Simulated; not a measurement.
# Searching the electronic states of V2O5

Aim: see which self-consistent states V2O5 reaches from different starts at one fixed geometry, and which of them is lowest. System: V$_{2}$O$_{5}$, the coordinates of a database entry, unrelaxed (space group Pmmn); the cell holds 14 atoms. Source: COD entry 4124511.

Computed with an electronic-structure code (DFT PBE+U, PAW, plane waves, scalar-relativistic; U − J = 3.25 eV on V d, unless a step's input says otherwise).

### Step 1. The starting structure

Symmetry: Pmmn, No. 59, orthorhombic system. The conventional cell has a = 3.545 Å, b = 11.498 Å, c = 4.345 Å, α = 90.00°, β = 90.00°, γ = 90.00°. Around O (site symmetry m) lie 3 V at 1.87 to 1.98 Å. O (site symmetry mm2) has 2 V at 1.75 Å as nearest neighbours. O (site symmetry m) has 1 V at 1.53 Å as nearest neighbours. Around V (site symmetry m) lie 5 O at 1.53 to 1.98 Å.

As a file:

```cif
data_structure
_symmetry_space_group_name_H-M 'Pmmn:1'
_symmetry_Int_Tables_number 59
_cell_length_a 3.5450
_cell_length_b 11.4980
_cell_length_c 4.3450
_cell_angle_alpha 90.000
_cell_angle_beta 90.000
_cell_angle_gamma 90.000
_cell_volume 177.10
loop_
_atom_site_label
_atom_site_type_symbol
_atom_site_symmetry_multiplicity
_atom_site_Wyckoff_symbol
_atom_site_fract_x
_atom_site_fract_y
_atom_site_fract_z
_atom_site_occupancy
O1 O 4 e 0.00000 0.31450 0.00900 1
O2 O 2 a 0.00000 0.00000 0.98300 1
O3 O 4 e 0.00000 0.14810 0.53960 1
V1 V 4 e 0.00000 0.14840 0.89170 1
```

A label like V14 gives the atom's place in the input file.

First come: parallel moments, plain SCF; opposed moments +-+-, plain SCF; no spin polarisation; spin on, no moments given (the program may seed its own), plain SCF. What is tried next depends on their ends.

“Plain SCF” means no search for lower states. 

Moments by site are taken inside atomic spheres; the rest lies between them.

### Step 2. Parallel moments, plain SCF

Input file input.yaml:

```yaml
crystal:
  lattice:
    - [3.545, 0.0, 0.0]
    - [0.0, 11.498, 0.0]
    - [0.0, 0.0, 4.345]
  atoms:
    - { symbol: O, position: [0.0, 0.3145, 0.009] }
    - { symbol: O, position: [0.0, 0.6855, 0.009] }
    - { symbol: O, position: [0.5, 0.8145, 0.991] }
    - { symbol: O, position: [0.5, 0.1855, 0.991] }
    - { symbol: O, position: [0.0, 0.0, 0.983] }
    - { symbol: O, position: [0.5, 0.5, 0.017] }
    - { symbol: O, position: [0.0, 0.1481, 0.5396] }
    - { symbol: O, position: [0.0, 0.8519, 0.5396] }
    - { symbol: O, position: [0.5, 0.6481, 0.4604] }
    - { symbol: O, position: [0.5, 0.3519, 0.4604] }
    - { symbol: V, position: [0.0, 0.1484, 0.8917], spin: 2.0 }
    - { symbol: V, position: [0.0, 0.8516, 0.8917], spin: 2.0 }
    - { symbol: V, position: [0.5, 0.6484, 0.1083], spin: 2.0 }
    - { symbol: V, position: [0.5, 0.3516, 0.1083], spin: 2.0 }
magnetization:
  spin_polarized: true
hamiltonian:
  xc: pbe
  pseudopotentials: { kind: paw }
  hubbard: { sites: [{ species: V, l: d, u_eff: 3.25 }] }
basis:
  ecutwfc: 420
kpoints:
  mp_grid: { grid: [4, 2, 4] }
scf:
  occupations: { method: fermi_dirac, width: 0.1 }
  lower_state_search: "off"
output:
  forces: true
  stress: true
  write_density: true
  write_potential: true
  elf: true
  volumetric_format: npy
```

Started as:

```console
$ dft run input.yaml --threads 4 --pin off --max-ram 9216MiB --backend cpu --events-out ev --progress --plain --runs-dir out
```

What it wrote, cut to the lines that bear on the results:

```text
O: projections on atomic orbitals take those of the free atom [He] 2s2 2p4, of charge +0.00 (hamiltonian.pseudopotentials.projection_atoms); the dataset's partial waves leave at most 1.9e-8 of an orbital's norm unspanned inside its sphere
V: projections on atomic orbitals take those of the free atom [Ne] 3s2 3p6 3d3 4s2, of charge +0.00 (hamiltonian.pseudopotentials.projection_atoms); the dataset's partial waves leave at most 5.8e-7 of an orbital's norm unspanned inside its sphere
[...]
Pseudopotentials: kind: paw
Pseudopotential: O, paw, valence charge 6, recommended cutoff 420 eV (normal), O.paw
Pseudopotential: V, paw, valence charge 13, recommended cutoff 420 eV (normal), V.paw
Functional definition: PBE
[...]
Crystal: 14 atoms, lattice volume = 177.104 Å³
Basis set: ecut = 420 eV, 3443 PW (Γ), exchange–correlation on 48×160×60 points (8 copies of the dense FFT grid, shifted against one another)
Bands: 74, of which v1, the nominal top of the filled ones, is band 56 counted from 1 (55 counted from 0)
Symmetry: 8 space group operations
Space group: Pmmn (ITA 59), of the structure as read, at distance tolerance 5.6e-5 Å
Magnetic group: BNS 59.405 (UNI 503), of the structure as read, at distance tolerance 5.6e-5 Å
k-points: 18 of 32
[...]
Starting moments: Σ|m| = 8 μB on 4 of 14 sites
[...]
SCF iter   1: F=—  HF=-17316.488266 eV  |F-HF|=—  |Δ(HF+E_count)|=         —  Δρ=9.35e-2 (↑6.12e-2 ↓9.35e-2)  dr2=1.79e1  dr2_m=6.93e0  M=0.020 μB ∫|m|=5.806 μB  β_m=0.30  ethr=3.10e-3  ⟨swp⟩=5.2  Hψ=9243  notcnv=0
[...]
SCF iter  20: F=-17316.672802 eV  HF=-17316.672802 eV  |F-HF|=6.55e-11  |Δ(HF+E_count)|=  9.75e-10  Δρ=1.84e-7 (↑1.84e-7 ↓1.60e-7)  dr2=8.04e-11  dr2_m=3.74e-11  M=-0.000 μB ∫|m|=0.000 μB  ethr=1.42e-12  ⟨swp⟩=4.1  Hψ=12123  notcnv=0
WARN: the starting moments were not kept: the SCF closed with an absolute magnetisation of 1.1e-5 μB, where they sum to 8 μB in size (4 sites). That is at most 0.1 of that sum. Measured as dr2_m measures the in/out step, that magnetisation stands 1.3e-11 eV from none, at or under the [...]
SCF converged after 20 iterations
Magnetization: -0.0000 μB (56.0000 up, 56.0000 down)
Absolute magnetization: 0.0000 μB (∫|ρ↑−ρ↓|, with the PAW one-centre terms)
Spin contamination: 0.0000 ħ² per cell (⟨S²⟩ above its minimum at these occupations)
[...]
Free energy (F): -17316.672802 eV
[...]
E sigma→0 (E₀):  -17316.672798 eV
Entropy (-TS):   -0.000008 eV (-0.001 meV/atom)
Fermi energy:    5.702956 eV
[...]
--- Forces (eV/Å), atoms counted from 1 ---
  atom   1  O      0.00000000     0.82417873    -0.13322969
  atom   2  O      0.00000000    -0.82417873    -0.13322969
  atom   3  O     -0.00000000     0.82417873     0.13322969
  atom   4  O     -0.00000000    -0.82417873     0.13322969
  atom   5  O     -0.00000000    -0.00000000     0.93250165
  atom   6  O      0.00000000     0.00000000    -0.93250165
  atom   7  O      0.00000000    -0.06864386    -3.30407832
  atom   8  O      0.00000000     0.06864386    -3.30407832
[...]
--- Stress (GPa, compression-positive) ---
        7.776066      -0.000000      -0.000000
       -0.000000      12.425004       0.000000
       -0.000000       0.000000      22.001323
  P = ⅓ Tr σ = 14.0675 GPa (140.675 kbar)
--- Band table (eV; the first three rows and the last of 36) ---
[...]
Occupation matrices written to <dir>
```

Wall time 11 s (4 threads of Intel Xeon 6975P-C (Granite Rapids), shared host); peak memory 0.97 GiB.

End: non-magnetic, a gap of 2.45 eV on the k-mesh.

Density in the bc plane at x = 0.000 (fractional), which holds O and V.

Ten even steps from '0' (0.00 e/Å³) to '9' (12.92 e/Å³):
```
211891011000000011019811
000220000000000000002200
000230000000000000003200
000440000000000000004400
000000000000000000000000
000000000000000000000000
100000011000000011000000
520340045000000054004302
```
Columns run along b and rows up along c, over one cell in 24 and 8 even steps from the bottom left corner. Atoms in the plane (fractional): O at (0.31, 0.01), O at (0.69, 0.01), O at (0.00, 0.98), O at (0.15, 0.54), O at (0.85, 0.54), V at (0.15, 0.89), V at (0.85, 0.89).

ELF in the same plane.

Ten even steps from '0' (0.00) to '9' (0.85):
```
983886599820002899568838
521452145200000254125412
018889200000000000298881
039879300000000000397893
006996000000000000069960
520110155200000255101102
992110799820002899701129
382882865930003956828828
```
Columns run along b and rows up along c, over one cell in 24 and 8 even steps from the bottom left corner. Atoms in the plane (fractional): O at (0.31, 0.01), O at (0.69, 0.01), O at (0.00, 0.98), O at (0.15, 0.54), O at (0.85, 0.54), V at (0.15, 0.89), V at (0.85, 0.89).

Both are smooth PAW fields of the valence electrons: close to the nuclei they are not physical.

Maxima of ELF outside the ion cores: 0.87 beside O, off the lines to its neighbours, 0.6 Å from O; 0.84 in the shell around O, 0.6 Å from O; 0.84 on the O–V line, 0.6 Å from O.

### Step 3. Opposed moments +-+-, plain SCF

input.yaml, as its differences from that of step 2:

```diff
@@ -17,5 +17,5 @@
     - { symbol: V, position: [0.0, 0.1484, 0.8917], spin: 2.0 }
-    - { symbol: V, position: [0.0, 0.8516, 0.8917], spin: 2.0 }
+    - { symbol: V, position: [0.0, 0.8516, 0.8917], spin: -2.0 }
     - { symbol: V, position: [0.5, 0.6484, 0.1083], spin: 2.0 }
-    - { symbol: V, position: [0.5, 0.3516, 0.1083], spin: 2.0 }
+    - { symbol: V, position: [0.5, 0.3516, 0.1083], spin: -2.0 }
 magnetization:
```

Started as:

```console
$ dft run input.yaml --threads 4 --pin off --max-ram 9216MiB --backend cpu --events-out ev --progress --plain --runs-dir out
```

What it wrote, cut to the lines that bear on the results:

```text
[... 14 lines as in an earlier run ...]
Symmetry: 4 space group operations
Space group: Pmn21 (ITA 31), of the structure as read, at distance tolerance 5.6e-5 Å
Magnetic group: BNS 59.407 (UNI 505), of the structure as read, at distance tolerance 5.6e-5 Å
[... 7 lines as in an earlier run ...]
Starting moments: Σ|m| = 8 μB on 4 of 14 sites
Starting magnetic order: antiferromagnet; an inversion exchanges its spin sublattices: spin-degenerate at every k-point
[... 2 lines as in an earlier run ...]
SCF iter   1: F=—  HF=-17316.660566 eV  |F-HF|=—  |Δ(HF+E_count)|=         —  Δρ=7.59e-2 (↑7.59e-2 ↓7.59e-2)  dr2=1.78e1  dr2_m=6.16e0  M=-0.000 μB ∫|m|=5.179 μB  β_m=0.30  ethr=3.10e-3  ⟨swp⟩=5.0  Hψ=9030  notcnv=0  defer=53
[...]
[... 1 line as in an earlier run ...]
[...]
spin-set hold released at iteration 9 (site moments contracting): the magnetisation degrees of freedom join the quasi-Newton model from the next iteration; the mixer history was flushed
[...]
SCF iter  21: F=-17316.672802 eV  HF=-17316.672802 eV  |F-HF|=4.37e-11  |Δ(HF+E_count)|=  2.87e-10  Δρ=1.74e-7 (↑1.74e-7 ↓1.51e-7)  dr2=1.15e-10  dr2_m=1.77e-11  M=-0.000 μB ∫|m|=0.000 μB  ethr=1.00e-12  ⟨swp⟩=4.2  Hψ=11578  notcnv=0
WARN: the starting moments were not kept: the SCF closed with an absolute magnetisation of 1.3e-5 μB, where they sum to 8 μB in size (4 sites). That is at most 0.1 of that sum. Measured as dr2_m measures the in/out step, that magnetisation stands 1.8e-11 eV from none, at or under the [...]
SCF converged after 21 iterations
Magnetization: -0.0000 μB (56.0000 up, 56.0000 down)
Absolute magnetization: 0.0000 μB (∫|ρ↑−ρ↓|, with the PAW one-centre terms)
Spin contamination: 0.0000 ħ² per cell (⟨S²⟩ above its minimum at these occupations)
[...]
Free energy (F): -17316.672802 eV
[...]
E sigma→0 (E₀):  -17316.672798 eV
Entropy (-TS):   -0.000008 eV (-0.001 meV/atom)
Fermi energy:    5.702954 eV
[... 43 lines left out: energy terms, forces, stress, bands ...]
Occupation matrices written to <dir>
```

Run time: 14 s. Hardware: 4 threads of Intel Xeon 6975P-C (Granite Rapids), shared host; peak memory 0.93 GiB.

This is the state of step 2 again (non-magnetic), after 21 iterations.

### Step 4. No spin polarisation

input.yaml, as its differences from that of step 3:

```diff
@@ -16,8 +16,6 @@
     - { symbol: O, position: [0.5, 0.3519, 0.4604] }
-    - { symbol: V, position: [0.0, 0.1484, 0.8917], spin: 2.0 }
-    - { symbol: V, position: [0.0, 0.8516, 0.8917], spin: -2.0 }
-    - { symbol: V, position: [0.5, 0.6484, 0.1083], spin: 2.0 }
-    - { symbol: V, position: [0.5, 0.3516, 0.1083], spin: -2.0 }
-magnetization:
-  spin_polarized: true
+    - { symbol: V, position: [0.0, 0.1484, 0.8917] }
+    - { symbol: V, position: [0.0, 0.8516, 0.8917] }
+    - { symbol: V, position: [0.5, 0.6484, 0.1083] }
+    - { symbol: V, position: [0.5, 0.3516, 0.1083] }
 hamiltonian:
@@ -36,5 +34 @@
   stress: true
-  write_density: true
-  write_potential: true
-  elf: true
-  volumetric_format: npy
```

Started as:

```console
$ dft run input.yaml --threads 4 --pin off --max-ram 9216MiB --backend cpu --events-out ev --progress --plain --runs-dir out
```

What it wrote, cut to the lines that bear on the results:

```text
[... 13 lines as in an earlier run ...]
Bands: 70, of which v1, the nominal top of the filled ones, is band 56 counted from 1 (55 counted from 0)
[... 8 lines as in an earlier run ...]
[...]
[... 2 lines as in an earlier run ...]
SCF iter   1: F=—  HF=-17320.169555 eV  |F-HF|=—  |Δ(HF+E_count)|=         —  Δρ=8.52e-2  dr2=1.54e1  ethr=3.10e-3  ⟨swp⟩=4.6  Hψ=4334  notcnv=0
[...]
SCF iter  14: F=-17316.672802 eV  HF=-17316.672802 eV  |F-HF|=1.20e-8  |Δ(HF+E_count)|=   1.80e-8  Δρ=2.96e-6  dr2=1.52e-8  ethr=8.93e-11  ⟨swp⟩=2.0  Hψ=3954  notcnv=0
[...]
SCF converged after 14 iterations
Free energy (F): -17316.672802 eV
[...]
E sigma→0 (E₀):  -17316.672798 eV
Entropy (-TS):   -0.000008 eV (-0.001 meV/atom)
Fermi energy:    5.702958 eV
[... 38 lines left out: energy terms, forces, stress ...]
Occupation matrices written to <dir>
```

It took 3.8 s on 4 threads of Intel Xeon 6975P-C (Granite Rapids), shared host; peak memory 0.81 GiB.

This is the state of step 2 again (non-magnetic), after 14 iterations.

### Step 5. Spin on, no moments given (the program may seed its own), plain SCF

input.yaml, as its differences from that of step 4:

```diff
@@ -34 +34,7 @@
   stress: true
+  write_density: true
+  write_potential: true
+  elf: true
+  volumetric_format: npy
+magnetization:
+  spin_polarized: true
```

Started as:

```console
$ dft run input.yaml --threads 4 --pin off --max-ram 9216MiB --backend cpu --events-out ev --progress --plain --runs-dir out
```

What it wrote, cut to the lines that bear on the results:

```text
[... 2 lines as in an earlier run ...]
band count auto-derived: 76 (N_el = 112.0; filled up to band 56; 70 by the electrons, moments and atoms)
[... 11 lines as in an earlier run ...]
Bands: 76, of which v1, the nominal top of the filled ones, is band 56 counted from 1 (55 counted from 0)
[... 11 lines as in an earlier run ...]
SCF iter   1: F=—  HF=-17320.303167 eV  |F-HF|=—  |Δ(HF+E_count)|=         —  Δρ=4.32e-2 (↑4.32e-2 ↓4.32e-2)  dr2=1.61e1  dr2_m=0.00e0  M=0.000 μB ∫|m|=0.000 μB  β_m=0.30  ethr=3.10e-3  ⟨swp⟩=5.2  Hψ=4842  notcnv=0  defer=18
[...]
[... 1 line as in an earlier run ...]
[...]
SCF iter  17: F=-17316.672802 eV  HF=-17316.672802 eV  |F-HF|=3.02e-9  |Δ(HF+E_count)|=   1.04e-7  Δρ=1.13e-6 (↑1.13e-6 ↓1.13e-6)  dr2=1.05e-8  dr2_m=0.00e0  M=0.000 μB ∫|m|=0.000 μB  ethr=8.93e-11  ⟨swp⟩=12.2  Hψ=7628  notcnv=0
[...]
SCF converged after 17 iterations
Magnetization: 0.0000 μB (56.0000 up, 56.0000 down)
Absolute magnetization: 0.0000 μB (∫|ρ↑−ρ↓|)
Spin contamination: 0.0000 ħ² per cell (⟨S²⟩ above its minimum at these occupations)
[...]
Free energy (F): -17316.672802 eV
[...]
E sigma→0 (E₀):  -17316.672798 eV
Entropy (-TS):   -0.000008 eV (-0.001 meV/atom)
Fermi energy:    5.702936 eV
[... 43 lines left out: energy terms, forces, stress, bands ...]
Occupation matrices written to <dir>
```

It took 7.7 s on 4 threads of Intel Xeon 6975P-C (Granite Rapids), shared host; peak memory 0.96 GiB.

Nothing new: the 17 iterations lead to the state found in step 2 (non-magnetic).

### Step 6. Parallel moments scaled by 1.5, plain SCF

input.yaml, as its differences from that of step 5:

```diff
@@ -16,6 +16,8 @@
     - { symbol: O, position: [0.5, 0.3519, 0.4604] }
-    - { symbol: V, position: [0.0, 0.1484, 0.8917] }
-    - { symbol: V, position: [0.0, 0.8516, 0.8917] }
-    - { symbol: V, position: [0.5, 0.6484, 0.1083] }
-    - { symbol: V, position: [0.5, 0.3516, 0.1083] }
+    - { symbol: V, position: [0.0, 0.1484, 0.8917], spin: 3.0 }
+    - { symbol: V, position: [0.0, 0.8516, 0.8917], spin: 3.0 }
+    - { symbol: V, position: [0.5, 0.6484, 0.1083], spin: 3.0 }
+    - { symbol: V, position: [0.5, 0.3516, 0.1083], spin: 3.0 }
+magnetization:
+  spin_polarized: true
 hamiltonian:
@@ -34,7 +36 @@
   stress: true
-  write_density: true
-  write_potential: true
-  elf: true
-  volumetric_format: npy
-magnetization:
-  spin_polarized: true
```

Started as:

```console
$ dft run input.yaml --threads 4 --pin off --max-ram 9216MiB --backend cpu --events-out ev --progress --plain --runs-dir out
```

What it wrote, cut to the lines that bear on the results:

```text
[... 24 lines as in an earlier run ...]
Starting moments: Σ|m| = 12 μB on 4 of 14 sites
[... 2 lines as in an earlier run ...]
SCF iter   1: F=—  HF=-17312.693305 eV  |F-HF|=—  |Δ(HF+E_count)|=         —  Δρ=1.11e-1 (↑7.10e-2 ↓1.11e-1)  dr2=2.13e1  dr2_m=1.04e1  M=0.301 μB ∫|m|=8.855 μB  β_m=0.30  ethr=3.10e-3  ⟨swp⟩=5.7  Hψ=9622  notcnv=0
[...]
spin=Collinear: Kerker preconditioning applied to the charge; magnetization (m = ρ↑ − ρ↓) channel mixes plain (no charge-response kernel on spin).
[...]
[... 1 line as in an earlier run ...]
spin-set hold released at iteration 2 (the charge has settled, or the pull on large starting moments outlasts its swing): the magnetisation degrees of freedom join the quasi-Newton model from the next iteration; the mixer history was flushed
[...]
SCF iter  16: F=-17316.672802 eV  HF=-17316.672802 eV  |F-HF|=1.46e-8  |Δ(HF+E_count)|=   3.19e-9  Δρ=1.63e-6 (↑1.50e-6 ↓1.63e-6)  dr2=1.60e-8  dr2_m=4.11e-11  M=0.000 μB ∫|m|=0.000 μB  ethr=1.08e-11  ⟨swp⟩=1.0  Hψ=6788  notcnv=0
WARN: the starting moments were not kept: the SCF closed with an absolute magnetisation of 2.1e-5 μB, where they sum to 12 μB in size (4 sites). That is at most 0.1 of that sum. Measured as dr2_m measures the in/out step, that magnetisation stands 4.3e-11 eV from none, at or under the [...]
SCF converged after 16 iterations
Magnetization: 0.0000 μB (56.0000 up, 56.0000 down)
Absolute magnetization: 0.0000 μB (∫|ρ↑−ρ↓|, with the PAW one-centre terms)
Spin contamination: 0.0000 ħ² per cell (⟨S²⟩ above its minimum at these occupations)
[...]
Free energy (F): -17316.672802 eV
[...]
E sigma→0 (E₀):  -17316.672798 eV
Entropy (-TS):   -0.000008 eV (-0.001 meV/atom)
Fermi energy:    5.702959 eV
[... 38 lines left out: energy terms, forces, stress ...]
Occupation matrices written to <dir>
```

It took 7.9 s on 4 threads of Intel Xeon 6975P-C (Granite Rapids), shared host; peak memory 0.96 GiB.

The run ends in the same state as step 2 (non-magnetic); it took 16 iterations.

### Step 7. All ends together

```csv
step,iterations,state,moments of V11 V12 V13 V14 (μB),total (μB),gap (eV),pressure (GPa),above lowest (meV/atom)
2,20,1,0.00 0.00 0.00 0.00,0.00,2.45,14.1,0.0
3,21,1,0.00 0.00 0.00 0.00,0.00,2.45,14.1,0.0
4,14,1,0.00 0.00 0.00 0.00,0.00,2.45,14.1,0.0
5,17,1,0.00 0.00 0.00 0.00,0.00,2.45,14.1,0.0
6,16,1,0.00 0.00 0.00 0.00,0.00,2.45,14.1,0.0
```

States are numbered from the lowest. Starts by step: 2 parallel moments, plain SCF; 3 opposed moments +-+-, plain SCF; 4 no spin polarisation; 5 spin on, no moments given (the program may seed its own), plain SCF; 6 parallel moments scaled by 1.5, plain SCF.

The 5 runs of this session took 45 s in all, from 3.8 s to 14 s each.

Decimal logarithm of the largest residual (eV) by iteration, counted through all cycles of a run:

```csv
iteration,step 2,step 3,step 4,step 5,step 6
1,1.3,1.3,1.2,1.2,1.3
2,0.7,0.7,0.6,0.7,1.0
3,0.4,0.4,0.5,0.5,0.8
4,0.2,0.2,-0.2,0.4,0.5
5,0.0,0.0,-1.1,-0.1,-0.4
6,-0.2,-0.2,-1.9,-0.4,-0.1
8,-0.5,-0.5,-3.0,-1.6,-2.3
10,-0.8,-0.8,-4.7,-1.7,-3.5
12,-1.5,-1.5,-6.9,-2.1,-5.3
14,-4.1,-4.0,-7.8,-4.8,-7.6
16,-6.1,-6.2,-,-6.6,-7.8
17,-6.0,-5.7,-,-8.0,-
19,-8.8,-8.0,-,-,-
21,-,-9.9,-,-,-
```

### Step 8. Results

| quantity | value |
| --- | --- |
| distinct states | 1 from 5 converged runs |
| lowest state | non-magnetic |
| total moment | 0.00 μB per cell |
| gap on the k-mesh | 2.45 eV |
| pressure | 14.1 GPa |
| largest force | 3.305 eV/Å |

What this shows: Distinct end states: 1, from 5 converged runs. Spin polarisation gains nothing here: every starting moment dies out. The search isn't exhaustive: larger magnetic cells and non-collinear orders weren't tried. Forces or pressure are large in this cell, so the entry is far from the computed equilibrium and may be faulty or of a sample under other conditions, or the chosen U doesn't suit it.
